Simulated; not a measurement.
# Ionisation of Re: one atom, several choices of functional

How much does the choice of functional matter for taking an electron from Re? Both Re ([Xe] 4f14 5d5 6s2) and Re⁺ ([Xe] 4f14 5d5 6s1) are run for each choice.

Method: scalar-relativistic Kohn-Sham, spin-polarised, spherical densities, finite nucleus; open shells are filled with parallel spins first. Code: a radial shooting solver on a logarithmic mesh, Libxc functionals.

### Step 1. The system

```
element       : rhenium (Z = 75)
charge        : 0
electrons     : 75
configuration : [Xe] 4f14 5d5 6s2
ion           : Re⁺, [Xe] 4f14 5d5 6s1
choices       : Wu-Cohen GGA; exchange-only LDA; AM05; B86b exchange with PBE correlation; MS2 meta-GGA; OLYP; TASK exchange with Perdew-Wang LDA correlation
```

The outer shells:

Re
```
[Xe] core
4f [↑↓][↑↓][↑↓][↑↓][↑↓][↑↓][↑↓]
5d [↑ ][↑ ][↑ ][↑ ][↑ ]
6s [↑↓]
```

Re⁺
```
[Xe] core
4f [↑↓][↑↓][↑↓][↑↓][↑↓][↑↓][↑↓]
5d [↑ ][↑ ][↑ ][↑ ][↑ ]
6s [↑ ]
```

### Step 2. Wu-Cohen GGA: Re

The run's settings:

```text
Z 75
configuration [Xe] 4f14 5d5 6s2
relativity scalar-relativistic
functional wc,pbe
spin polarised
nucleus finite rms 5.3698 fm
c 137.035999084
```

### Step 3. Wu-Cohen GGA: Re⁺

The run's settings:

```text
Z 75
configuration [Xe] 4f14 5d5 6s1
relativity scalar-relativistic
functional wc,pbe
spin polarised
nucleus finite rms 5.3698 fm
c 137.035999084
```

### Step 4. exchange-only LDA: Re

The run's settings:

```text
Z 75
configuration [Xe] 4f14 5d5 6s2
relativity scalar-relativistic
functional lda,
spin polarised
nucleus finite rms 5.3698 fm
c 137.035999084
```

### Step 5. exchange-only LDA: Re⁺

The run's settings:

```text
Z 75
configuration [Xe] 4f14 5d5 6s1
relativity scalar-relativistic
functional lda,
spin polarised
nucleus finite rms 5.3698 fm
c 137.035999084
```

### Step 6. AM05: Re

The run's settings:

```text
Z 75
configuration [Xe] 4f14 5d5 6s2
relativity scalar-relativistic
functional am05,am05
spin polarised
nucleus finite rms 5.3698 fm
c 137.035999084
```

### Step 7. AM05: Re⁺

The run's settings:

```text
Z 75
configuration [Xe] 4f14 5d5 6s1
relativity scalar-relativistic
functional am05,am05
spin polarised
nucleus finite rms 5.3698 fm
c 137.035999084
```

### Step 8. B86b exchange with PBE correlation: Re

The run's settings:

```text
Z 75
configuration [Xe] 4f14 5d5 6s2
relativity scalar-relativistic
functional b86_mgc,pbe
spin polarised
nucleus finite rms 5.3698 fm
c 137.035999084
```

### Step 9. B86b exchange with PBE correlation: Re⁺

Settings, as their differences from step 8:

```diff
@@ -1,3 +1,3 @@
 Z 75
-configuration [Xe] 4f14 5d5 6s2
+configuration [Xe] 4f14 5d5 6s1
 relativity scalar-relativistic
```

### Step 10. MS2 meta-GGA: Re

The run's settings:

```text
Z 75
configuration [Xe] 4f14 5d5 6s2
relativity scalar-relativistic
functional ms2,regtpss
spin polarised
nucleus finite rms 5.3698 fm
c 137.035999084
```

### Step 11. MS2 meta-GGA: Re⁺

Settings, as their differences from step 10:

```diff
@@ -1,3 +1,3 @@
 Z 75
-configuration [Xe] 4f14 5d5 6s2
+configuration [Xe] 4f14 5d5 6s1
 relativity scalar-relativistic
```

### Step 12. OLYP: Re

The run's settings:

```text
Z 75
configuration [Xe] 4f14 5d5 6s2
relativity scalar-relativistic
functional optx,lyp
spin polarised
nucleus finite rms 5.3698 fm
c 137.035999084
```

### Step 13. OLYP: Re⁺

The run's settings:

```text
Z 75
configuration [Xe] 4f14 5d5 6s1
relativity scalar-relativistic
functional optx,lyp
spin polarised
nucleus finite rms 5.3698 fm
c 137.035999084
```

### Step 14. TASK exchange with Perdew-Wang LDA correlation: Re

The run's settings:

```text
Z 75
configuration [Xe] 4f14 5d5 6s2
relativity scalar-relativistic
functional task,pw
spin polarised
nucleus finite rms 5.3698 fm
c 137.035999084
```

### Step 15. TASK exchange with Perdew-Wang LDA correlation: Re⁺

The run's settings:

```text
Z 75
configuration [Xe] 4f14 5d5 6s1
relativity scalar-relativistic
functional task,pw
spin polarised
nucleus finite rms 5.3698 fm
c 137.035999084
```

What does the calculation give? Wanted: for each run, functional; E(Re); Δ-SCF; −ε(HOMO); <r> HOMO; error.

As calculated:

| functional | E(Re) (hartree) | Δ-SCF (eV) | −ε(HOMO) (eV) | <r> HOMO (bohr) | error (eV) |
| --- | --- | --- | --- | --- | --- |
| Wu-Cohen GGA | -16688.4037 | 7.503 | 4.810 | 3.244 | -0.33 |
| exchange-only LDA | -16672.2240 | 6.379 | 3.802 | 3.408 | -1.45 |
| AM05 | -16680.3245 | 7.640 | 4.802 | 3.284 | -0.19 |
| B86b exchange with PBE correlation | -16690.8232 | 7.662 | 4.838 | 3.251 | -0.17 |
| MS2 meta-GGA | -16689.0639 | 7.555 | 4.938 | 3.276 | -0.28 |
| OLYP | -16695.5556 | 7.656 | 4.537 | 3.352 | -0.18 |
| TASK exchange with Perdew-Wang LDA correlation | -16689.3345 | 6.397 | 4.545 | 3.610 | -1.44 |

**Reading.** The NIST Atomic Spectra Database lists 7.834 eV (measured). Nearest is B86b exchange with PBE correlation (-0.17 eV off), farthest exchange-only LDA (-1.45 eV). The ionisation energies span 1.28 eV, the total energies of Re 635 eV: most of the change in the total cancels in the difference. Open shells are spherical and high-spin; term and fine-structure splittings are not resolved. Spin-orbit splitting is averaged out at the scalar-relativistic level.

**Sources of the measured values.**

From NIST Atomic Spectra Database: ionisation energy of Re 7.83352 eV.

Cost: 14 timed runs behind this took 0.21 to 0.36 s of wall time each (median 0.26 s), on one thread (processor not recorded).
